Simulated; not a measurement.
# C4H3Al: one molecule under many settings

How do the results and run time of C4H3Al respond when the settings are drawn wide?

Method: the settings change from run to run; program: unnamed code, Gaussian basis.

## Step 1: The molecule

The structure was relaxed beforehand with PBE0-D4 in a triple-zeta def2 set.

SMILES `C#CC#[C][AlH2]`, 8 atoms, charge 0, spin multiplicity 1.

Atoms are counted from 1 here; the program's logs count them from 0.

Bond lengths: C1–C2 1.206 Å, C1–H6 1.064 Å, C2–C3 1.361 Å, C3–C4 1.220 Å, C4–Al5 1.905 Å, Al5–H7 1.579 Å, Al5–H8 1.579 Å. Angles: C2–C1–H6 179.9°, C1–C2–C3 180.0°, C2–C3–C4 180.0°, C3–C4–Al5 180.0°, C4–Al5–H7 118.5°, C4–Al5–H8 118.5°, H7–Al5–H8 123.0°.

## Step 2: SPW92/def2-TZVPD

Options: multiplicity 3, atoms shaken by 0.08 Å.

in.yaml

```yaml
crystal:
  periodic: [false, false, false]
  atoms:
    - {symbol: C, position_ang: [-2.698825, 0.982982, 1.261646]}
    - {symbol: C, position_ang: [-1.698246, 0.619220, 0.968919]}
    - {symbol: C, position_ang: [-0.530779, 0.348828, 0.304860]}
    - {symbol: C, position_ang: [0.479835, -0.248774, -0.131650]}
    - {symbol: Al, position_ang: [2.174210, -0.942098, -1.119575]}
    - {symbol: H, position_ang: [-3.511784, 1.403228, 1.840696]}
    - {symbol: H, position_ang: [2.387095, -0.372516, -2.722560]}
    - {symbol: H, position_ang: [3.146853, -1.812677, -0.198119]}
basis:
  gaussian: {orbitals: def2-TZVPD}
magnetization: {spin_polarized: true, initial_magnetization: 2}
hamiltonian: {xc: {name: SPW92}}
```

The run is started by

```console
dft run in.yaml --threads 2 --pin off --events-out ev --progress --plain --max-ram 4352MiB
```

The log of the run:

```text
Functional definition: SPW92
  name "SPW92"
  cite "Dirac, Proc. Camb. Phil. Soc. 26, 376 (1930) doi:10.1017/S0305004100016108"
  cite "Slater, Phys. Rev. 81, 385 (1951) doi:10.1103/PhysRev.81.385"
  cite "Perdew & Wang, Phys. Rev. B 45, 13244 (1992) doi:10.1103/PhysRevB.45.13244"
  exchange = slater_x
  correlation = pw_c
1113 factors; their error is unknown
mean field evaluation 1: about -10692.4980 eV, gradient 6.2e1 eV
mean field evaluation 2: about -10055.5006 eV, gradient 2.1e2 eV
mean field evaluation 4: about -10694.6735 eV, gradient 5.9e1 eV
mean field evaluation 8: about -10718.9532 eV, gradient 1.9e0 eV
mean field evaluation 16: about -10718.9642 eV, gradient 3.7e-1 eV
mean field evaluation 32: about -10718.9646 eV, gradient 1.6e-5 eV
mean field evaluation 64: about -10718.9261 eV, gradient 1.7e0 eV
mean field evaluation 96: about -10718.9291 eV, gradient 4.8e-1 eV
mean field -10718.96455150 eV, -393.9146816925 hartree, gradient 9.0e-6 eV, S^2 2.002280; 8 other end points of the search recorded, 0 dependent functions left out
reference -10718.96459958 eV, -393.9146834595 hartree; 21, 19 occupied and 197, 199 virtual orbitals, 1113 factors
Total energy: -10718.96459958 eV, -393.9146834595 hartree
```

It took 44 s on 2 threads of Arm Neoverse N1, shared host; peak memory 0.65 GiB.

⟨S²⟩ 2.002.

## Step 3: wB97X-V/def2-mTZVPP

This run has finite nuclei, high accuracy.

in.yaml

```yaml
crystal:
  periodic: [false, false, false]
  atoms:
    - {symbol: C, position_ang: [-2.577218, 1.091781, 1.377687]}
    - {symbol: C, position_ang: [-1.581609, 0.669104, 0.844152]}
    - {symbol: C, position_ang: [-0.457988, 0.191966, 0.243047]}
    - {symbol: C, position_ang: [0.549894, -0.235464, -0.295389]}
    - {symbol: Al, position_ang: [2.123132, -0.903969, -1.136267]}
    - {symbol: H, position_ang: [-3.455273, 1.466143, 1.848708]}
    - {symbol: H, position_ang: [2.403917, -0.502819, -2.637379]}
    - {symbol: H, position_ang: [3.087145, -1.834043, -0.300360]}
basis:
  gaussian: {orbitals: def2-mTZVPP, nuclear_model: gaussian}
hamiltonian: {xc: {name: wB97X-V}}
accuracy: high
```

Same command.

The log of the run, shortened:

```text
Functional definition: wB97X-V
  name "wB97X-V"
  cite "Mardirossian & Head-Gordon, Phys. Chem. Chem. Phys. 16, 9904 (2014) doi:10.1039/C3CP54374A"
  cite "Becke, J. Chem. Phys. 107, 8554 (1997) doi:10.1063/1.475007"
  cite "Vydrov & Van Voorhis, J. Chem. Phys. 133, 244103 (2010) doi:10.1063/1.3521275"
[...]
      + integral(e_c_pw_opposite_spin*poly(b97_u_opposite, cos0, cos1)) + vv10(b, c)
2125 factors; integrals over basis functions are off by at most 1.1e-8 eV
425 factors; integrals over basis functions are off by at most 1.9e-9 eV
[...]
mean field -10788.73324241 eV, -396.4786337927 hartree, gradient 2.9e-8 eV, S^2 0.000000; 0 other end points of the search recorded, 0 dependent functions left out
reference -10788.73324221 eV, -396.4786337850 hartree; 20, 20 occupied and 93, 93 virtual orbitals, 2125 factors
Total energy: -10788.73324221 eV, -396.4786337850 hartree
```

Wall time 60 s (2 threads of Arm Neoverse N1, shared host); peak memory 0.58 GiB.

## Step 4: B3LYP/def2-SVP

Options: charge -1, multiplicity 2, atoms shaken by 0.03 Å, a point charge of 0.50 e beside it, high accuracy.

in.yaml

```yaml
crystal:
  periodic: [false, false, false]
  atoms:
    - {symbol: C, position_ang: [-2.596365, 1.068037, 1.364557]}
    - {symbol: C, position_ang: [-1.595842, 0.631322, 0.839603]}
    - {symbol: C, position_ang: [-0.454259, 0.241679, 0.224826]}
    - {symbol: C, position_ang: [0.561784, -0.191425, -0.260181]}
    - {symbol: Al, position_ang: [2.054701, -0.889281, -1.140079]}
    - {symbol: H, position_ang: [-3.453780, 1.496784, 1.861652]}
    - {symbol: H, position_ang: [2.423639, -0.536880, -2.613367]}
    - {symbol: H, position_ang: [3.076479, -1.815020, -0.259032]}
basis:
  gaussian: {orbitals: def2-SVP, point_charges: [{charge: 0.50, position_ang: [7.942, -0.236, 0.082]}]}
total_charge: -1
magnetization: {spin_polarized: true, initial_magnetization: 1}
hamiltonian: {xc: {name: B3LYP}}
accuracy: high
```

Same command.

The log of the run, shortened:

```text
Functional definition: B3LYP
  name "B3LYP"
  cite "Stephens, Devlin, Chabalowski & Frisch, J. Phys. Chem. 98, 11623 (1994) doi:10.1021/j100096a001"
  cite "Becke, Phys. Rev. A 38, 3098 (1988) doi:10.1103/PhysRevA.38.3098"
  cite "Lee, Yang & Parr, Phys. Rev. B 37, 785 (1988) doi:10.1103/PhysRevB.37.785"
  cite "Vosko, Wilk & Nusair, Can. J. Phys. 58, 1200 (1980) doi:10.1139/p80-159"
[...]
1836 factors; integrals over basis functions are off by at most 6.1e-9 eV
[...]
mean field -10787.06605902 eV, -396.4173659330 hartree, gradient 5.4e-8 eV, S^2 0.758413; 0 other end points of the search recorded, 0 dependent functions left out
reference -10787.06610384 eV, -396.4173675801 hartree; 21, 20 occupied and 68, 69 virtual orbitals, 1836 factors
Total energy: -10787.06610384 eV, -396.4173675801 hartree
```

It took 12 s on 2 threads of Arm Neoverse N1, shared host; peak memory 0.39 GiB.

⟨S²⟩ 0.758.

## Step 5: SVWN5/ANO-RCC-VTZP

in.yaml

```yaml
crystal:
  periodic: [false, false, false]
  atoms:
    - {symbol: C, position_ang: [-2.577218, 1.091781, 1.377687]}
    - {symbol: C, position_ang: [-1.581609, 0.669104, 0.844152]}
    - {symbol: C, position_ang: [-0.457988, 0.191966, 0.243047]}
    - {symbol: C, position_ang: [0.549894, -0.235464, -0.295389]}
    - {symbol: Al, position_ang: [2.123132, -0.903969, -1.136267]}
    - {symbol: H, position_ang: [-3.455273, 1.466143, 1.848708]}
    - {symbol: H, position_ang: [2.403917, -0.502819, -2.637379]}
    - {symbol: H, position_ang: [3.087145, -1.834043, -0.300360]}
basis:
  gaussian: {orbitals: ANO-RCC-VTZP}
hamiltonian: {xc: {name: SVWN5}}
```

Same command.

The log of the run:

```text
Functional definition: SVWN5
  name "SVWN5"
  cite "Dirac, Proc. Camb. Phil. Soc. 26, 376 (1930) doi:10.1017/S0305004100016108"
  cite "Slater, Phys. Rev. 81, 385 (1951) doi:10.1103/PhysRev.81.385"
  cite "Vosko, Wilk & Nusair, Can. J. Phys. 58, 1200 (1980) doi:10.1139/p80-159"
  exchange = slater_x
  correlation = vwn5_c
1356 factors; their error is unknown
mean field evaluation 1: about -10727.7051 eV, gradient 6.3e1 eV
mean field evaluation 2: about -10701.3764 eV, gradient 1.0e2 eV
mean field evaluation 4: about -10736.0441 eV, gradient 2.8e1 eV
mean field evaluation 8: about -10737.8157 eV, gradient 4.0e-1 eV
mean field evaluation 16: about -10737.7794 eV, gradient 7.4e-5 eV
mean field -10737.77943145 eV, -394.6061157774 hartree, gradient 7.4e-5 eV, S^2 0.000000; 0 other end points of the search recorded, 0 dependent functions left out
reference -10737.77948936 eV, -394.6061179057 hartree; 20, 20 occupied and 176, 176 virtual orbitals, 1356 factors
Total energy: -10737.77948936 eV, -394.6061179057 hartree
Relativity: scalar
```

Run time: 4.8 s. Hardware: 2 threads of Arm Neoverse N1, shared host; peak memory 0.28 GiB.

## Step 6: B97/6-31G

Set apart from the defaults: atoms shaken by 0.15 Å, the search for lower states set to off.

in.yaml

```yaml
crystal:
  periodic: [false, false, false]
  atoms:
    - {symbol: C, position_ang: [-2.473896, 1.001034, 1.228953]}
    - {symbol: C, position_ang: [-1.538194, 0.599414, 0.796420]}
    - {symbol: C, position_ang: [-0.307808, 0.254615, 0.175336]}
    - {symbol: C, position_ang: [0.443375, -0.028634, -0.200137]}
    - {symbol: Al, position_ang: [2.229440, -0.949635, -1.238228]}
    - {symbol: H, position_ang: [-3.686959, 1.517420, 1.832766]}
    - {symbol: H, position_ang: [2.626878, -0.625935, -2.713986]}
    - {symbol: H, position_ang: [2.921502, -2.126771, -0.236701]}
basis:
  gaussian: {orbitals: 6-31G}
hamiltonian: {xc: {name: B97}}
scf: {lower_state_search: off}
output: {forces: true}
```

Launched as before.

The log of the run, shortened:

```text
Functional definition: B97
  name "B97"
  cite "Becke, J. Chem. Phys. 107, 8554 (1997) doi:10.1063/1.475007"
[...]
      + integral(e_c_pw_opposite_spin*poly(b97_u_opposite, cos0, cos1, cos2))
[...]
737 factors; integrals over basis functions are off by at most 1.5e-4 eV
[...]
a density is far from that of the atoms, so the factors are made again for it
815 factors; integrals over basis functions are off by at most 4.4e-5 eV
mean field -10770.67542064 eV, -395.8150210824 hartree, gradient 3.0e-6 eV, S^2 0.000000; 0 other end points of the search recorded, 0 dependent functions left out
[...]
reference -10770.67545004 eV, -395.8150221629 hartree; 20, 20 occupied and 35, 35 virtual orbitals, 815 factors
Total energy: -10770.67545004 eV, -395.8150221629 hartree
Atom 0 at    -2.473896     1.001034     1.228953 Å, force   -18.630281     7.495402     8.971838 eV/Å
Atom 1 at    -1.538194     0.599414     0.796420 Å, force    14.820457    -4.659969    -7.200246 eV/Å
Atom 2 at    -0.307808     0.254615     0.175336 Å, force   -82.687432    29.195767    41.750739 eV/Å
Atom 3 at     0.443375    -0.028634    -0.200137 Å, force    83.795638   -31.007261   -42.532079 eV/Å
Atom 4 at     2.229440    -0.949635    -1.238228 Å, force    -2.095868     0.207659     2.644971 eV/Å
Atom 5 at    -3.686959     1.517420     1.832766 Å, force     4.908637    -2.112409    -2.471885 eV/Å
Atom 6 at     2.626878    -0.625935    -2.713986 Å, force     0.135406     0.188740    -0.469526 eV/Å
Atom 7 at     2.921502    -2.126771    -0.236701 Å, force    -0.246557     0.692071    -0.693812 eV/Å
Dipole moment:     0.133391     0.005490    -0.160899 e Å
Checks for a lower state left out: stability, starts, cluster_reference, orbital_swaps, neighbouring_geometries, increment
```

It took 4.1 s on 2 threads of Arm Neoverse N1, shared host.

Largest force 98.955 eV/Å, dipole 1.00 D.

## Step 7: wB97/6-31++G**

Set apart from the defaults: charge +1, multiplicity 2, relativity set to none, high accuracy, the search for lower states set to full.

in.yaml

```yaml
crystal:
  periodic: [false, false, false]
  atoms:
    - {symbol: C, position_ang: [-2.577218, 1.091781, 1.377687]}
    - {symbol: C, position_ang: [-1.581609, 0.669104, 0.844152]}
    - {symbol: C, position_ang: [-0.457988, 0.191966, 0.243047]}
    - {symbol: C, position_ang: [0.549894, -0.235464, -0.295389]}
    - {symbol: Al, position_ang: [2.123132, -0.903969, -1.136267]}
    - {symbol: H, position_ang: [-3.455273, 1.466143, 1.848708]}
    - {symbol: H, position_ang: [2.403917, -0.502819, -2.637379]}
    - {symbol: H, position_ang: [3.087145, -1.834043, -0.300360]}
basis:
  gaussian: {orbitals: "6-31++G**"}
total_charge: 1
magnetization: {spin_polarized: true, initial_magnetization: 1}
hamiltonian: {xc: {name: wB97}, pseudopotentials: {relativity: none}}
accuracy: high
scf: {lower_state_search: full}
output: {forces: true}
```

Same command.

The log of the run, shortened:

```text
Functional definition: wB97
  name "wB97"
  cite "Chai & Head-Gordon, J. Chem. Phys. 128, 084106 (2008) doi:10.1063/1.2834918"
  cite "Becke, J. Chem. Phys. 107, 8554 (1997) doi:10.1063/1.475007"
[...]
  # The coefficients of nought are those of the uniform gas.
[...]
      + integral(e_c_pw_opposite_spin*poly(b97_u_opposite, 1, cos1, cos2, cos3, cos4))
2154 factors; integrals over basis functions are off by at most 6.2e-9 eV
661 factors; integrals over basis functions are off by at most 3.6e-9 eV
[...]
mean field -10778.67670965 eV, -396.1090630303 hartree, gradient 9.1e-8 eV, S^2 0.792245; 10 other end points of the search recorded, 1 dependent functions left out
[...]
reference -10778.67670746 eV, -396.1090629495 hartree; 20, 19 occupied and 96, 97 virtual orbitals, 2154 factors
Total energy: -10778.67670746 eV, -396.1090629495 hartree
Atom 0 at    -2.577218     1.091781     1.377687 Å, force    -1.569592     0.671018     0.840743 eV/Å
Atom 1 at    -1.581609     0.669104     0.844152 Å, force     2.820004    -1.200891    -1.508932 eV/Å
Atom 2 at    -0.457988     0.191966     0.243047 Å, force    -3.318727     1.410672     1.774320 eV/Å
Atom 3 at     0.549894    -0.235464    -0.295389 Å, force     1.377845    -0.585631    -0.737300 eV/Å
Atom 4 at     2.123132    -0.903969    -1.136267 Å, force     1.845606    -0.783606    -0.986168 eV/Å
Atom 5 at    -3.455273     1.466143     1.848708 Å, force    -0.475713     0.199891     0.254302 eV/Å
Atom 6 at     2.403917    -0.502819    -2.637379 Å, force    -0.337304     0.139552     0.189833 eV/Å
Atom 7 at     3.087145    -1.834043    -0.300360 Å, force    -0.342119     0.148995     0.173202 eV/Å
Dipole moment:    -0.712586     0.302904     0.381426 e Å
```

Run time: 6.1 min. Hardware: 2 threads of Arm Neoverse N1, shared host; peak memory 1 GiB.

Largest force 4.019 eV/Å, ⟨S²⟩ 0.792.

## Step 8: wB97M-V/6-31G*

This run has charge +1, multiplicity 2, a point charge of 0.50 e beside it.

Changes to in.yaml since step 7:

```diff
@@ -12,8 +12,6 @@
 basis:
-  gaussian: {orbitals: "6-31++G**"}
+  gaussian: {orbitals: "6-31G*", point_charges: [{charge: 0.50, position_ang: [7.307, -0.648, 0.474]}]}
 total_charge: 1
 magnetization: {spin_polarized: true, initial_magnetization: 1}
-hamiltonian: {xc: {name: wB97}, pseudopotentials: {relativity: none}}
-accuracy: high
-scf: {lower_state_search: full}
+hamiltonian: {xc: {name: wB97M-V}}
 output: {forces: true}
```

The command is unchanged.

The log of the run, shortened:

```text
Functional definition: wB97M-V
  name "wB97M-V"
  cite "Mardirossian & Head-Gordon, J. Chem. Phys. 144, 214110 (2016) doi:10.1063/1.4952647"
  cite "Becke, J. Chem. Phys. 107, 8554 (1997) doi:10.1063/1.475007"
  cite "Vydrov & Van Voorhis, J. Chem. Phys. 133, 244103 (2010) doi:10.1063/1.3521275"
  # Of w^i u^j: cxij and so on, Table III.
[...]
  gx(w, u) = 1 - cx + cx01*u + cx10*w
  gss(w, u) = css00 + css04*u^4 + css10*w + css20*w^2 + css43*w^4*u^3
  gos(w, u) = cos00 + cos10*w + (cos20 + cos21*u)*w^2 + (cos60 + cos61*u)*w^6
[...]
      + integral(e_c_pw_mod_opposite_spin*gos(b97_w_opposite, b97_u_opposite)) + vv10(b, c)
837 factors; integrals over basis functions are off by at most 5.7e-4 eV
209 factors; integrals over basis functions are off by at most 1.4e-5 eV
[...]
mean field -10776.92166519 eV, -396.0445663359 hartree, gradient 1.4e-6 eV, S^2 0.776362; 2 other end points of the search recorded, 0 dependent functions left out
[...]
reference -10776.92171844 eV, -396.0445682926 hartree; 20, 19 occupied and 65, 66 virtual orbitals, 837 factors
Total energy: -10776.92171844 eV, -396.0445682926 hartree
Atom 0 at    -2.577218     1.091781     1.377687 Å, force    -1.623373     0.692898     0.866855 eV/Å
Atom 1 at    -1.581609     0.669104     0.844152 Å, force     2.962345    -1.265333    -1.589691 eV/Å
Atom 2 at    -0.457988     0.191966     0.243047 Å, force    -3.304107     1.404439     1.747151 eV/Å
Atom 3 at     0.549894    -0.235464    -0.295389 Å, force     1.354928    -0.580312    -0.687976 eV/Å
Atom 4 at     2.123132    -0.903969    -1.136267 Å, force     1.404279    -0.703948    -0.962925 eV/Å
Atom 5 at    -3.455273     1.466143     1.848708 Å, force    -0.399745     0.164899     0.209769 eV/Å
Atom 6 at     2.403917    -0.502819    -2.637379 Å, force    -0.266561     0.128140     0.214608 eV/Å
Atom 7 at     3.087145    -1.834043    -0.300360 Å, force    -0.257847     0.174579     0.179523 eV/Å
Dipole moment:    -0.847722     0.343282     0.402826 e Å
```

Wall time 55 s (2 threads of Arm Neoverse N1, shared host); peak memory 0.38 GiB.

Largest force 3.993 eV/Å, ⟨S²⟩ 0.776.

## Step 9: PBE0-DH/cc-pVTZ-DK

Changes to in.yaml since step 8:

```diff
@@ -12,6 +12,3 @@
 basis:
-  gaussian: {orbitals: "6-31G*", point_charges: [{charge: 0.50, position_ang: [7.307, -0.648, 0.474]}]}
-total_charge: 1
-magnetization: {spin_polarized: true, initial_magnetization: 1}
-hamiltonian: {xc: {name: wB97M-V}}
-output: {forces: true}
+  gaussian: {orbitals: cc-pVTZ-DK}
+hamiltonian: {xc: {name: PBE0-DH}}
```

Launched as before.

The log of the run, shortened:

```text
Functional definition: PBE0-DH
  name "PBE0-DH"
  cite "Brémond & Adamo, J. Chem. Phys. 135, 024106 (2011) doi:10.1063/1.3604569"
  cite "Perdew, Burke & Ernzerhof, Phys. Rev. Lett. 77, 3865 (1996) doi:10.1103/PhysRevLett.77.3865"
[...]
1154 factors; integrals over basis functions are off by at most 1.2e-3 eV
[...]
mean field -10793.09781208 eV, -396.6390287695 hartree, gradient 4.2e-6 eV, S^2 0.000000; 0 other end points of the search recorded, 0 dependent functions left out
9 core orbitals not correlated: weight in the atoms' cores, before any rotation towards them, 1.000 or more for the frozen orbitals, at most 0.000 for the correlated occupied ones
reference -10793.09783644 eV, -396.6390296645 hartree; 11, 11 occupied and 176, 176 virtual orbitals, 1154 factors
second order -23.18103574 eV of doubles, -0.00000000 eV of singles
Total energy: -10795.99546590 eV, -396.7455155834 hartree
Relativity: scalar
```

Run time: 9 s. Hardware: 2 threads of Arm Neoverse N1, shared host; peak memory 0.36 GiB.

## Step 10: B97M-V/x2c-TZVPPall

This run has multiplicity 3.

Changes to in.yaml since step 9:

```diff
@@ -12,3 +12,4 @@
 basis:
-  gaussian: {orbitals: cc-pVTZ-DK}
-hamiltonian: {xc: {name: PBE0-DH}}
+  gaussian: {orbitals: x2c-TZVPPall}
+magnetization: {spin_polarized: true, initial_magnetization: 2}
+hamiltonian: {xc: {name: B97M-V}}
```

Same command.

The log of the run, shortened:

```text
Functional definition: B97M-V
  name "B97M-V"
  cite "Mardirossian & Head-Gordon, J. Chem. Phys. 142, 074111 (2015) doi:10.1063/1.4907719"
  cite "Becke, J. Chem. Phys. 107, 8554 (1997) doi:10.1063/1.475007"
  cite "Vydrov & Van Voorhis, J. Chem. Phys. 133, 244103 (2010) doi:10.1063/1.3521275"
  # Of w^i u^j: cxij and so on, Table III.
[...]
  gx(w, u) = cx00 + cx01*u + cx02*u^2 + (cx10 + cx11*u)*w
  gss(w, u) = css00 + css02*u^2 + css10*w + (css32*w^3 + css42*w^4)*u^2
  gos(w, u) = cos00 + cos01*u + cos03*u^3 + cos10*w + cos32*w^3*u^2
[...]
      + integral(e_c_pw_mod_opposite_spin*gos(b97_w_opposite, b97_u_opposite)) + vv10(b, c)
1164 factors; their error is unknown
[...]
mean field -10800.62768757 eV, -396.9157465898 hartree, gradient 8.6e-6 eV, S^2 2.011407; 6 other end points of the search recorded, 0 dependent functions left out
reference -10800.62776097 eV, -396.9157492873 hartree; 21, 19 occupied and 187, 189 virtual orbitals, 1164 factors
Total energy: -10800.62776097 eV, -396.9157492873 hartree
Relativity: scalar
```

It took 6.8 min on 2 threads of Arm Neoverse N1, shared host; peak memory 0.72 GiB.

⟨S²⟩ 2.011.

## Step 11: All runs side by side

| level | charge | multiplicity | geometry | functions | energy (eV) | time |
| --- | --- | --- | --- | --- | --- | --- |
| SPW92/def2-TZVPD | 0 | 3 | shaken | 218 | -10718.965 | 44 s |
| wB97X-V/def2-mTZVPP | 0 | 1 | relaxed | 113 | -10788.733 | 60 s |
| B3LYP/def2-SVP | -1 | 2 | shaken, point charge | 89 | -10787.066 | 12 s |
| SVWN5/ANO-RCC-VTZP | 0 | 1 | relaxed | 196 | -10737.779 | 4.8 s |
| B97/6-31G | 0 | 1 | shaken | 55 | -10770.675 | 4.1 s |
| wB97/6-31++G** | 1 | 2 | relaxed | 116 | -10778.677 | 6.1 min |
| wB97M-V/6-31G* | 1 | 2 | relaxed, point charge | 85 | -10776.922 | 55 s |
| PBE0-DH/cc-pVTZ-DK | 0 | 1 | relaxed | 196 | -10795.995 | 9 s |
| B97M-V/x2c-TZVPPall | 0 | 3 | relaxed | 208 | -10800.628 | 6.8 min |

## Step 12: Results

| quantity | value |
| --- | --- |
| runs | 9 |
| quickest | B97/6-31G, 4.1 s |
| slowest | B97M-V/x2c-TZVPPall, 6.8 min |
| spread of total energies, same state and geometry | 58.2 eV |

What this shows: B97M-V/x2c-TZVPPall took 99 times as long as B97/6-31G. The jobs differ in tasks and options as well as level. The totals spread over 58 eV; they can't be compared across methods or bases. Some of these runs are scalar-relativistic and others not, which shifts the totals of all-electron atoms past neon by eV; core potentials, where a basis has them, take the core out of the total altogether.
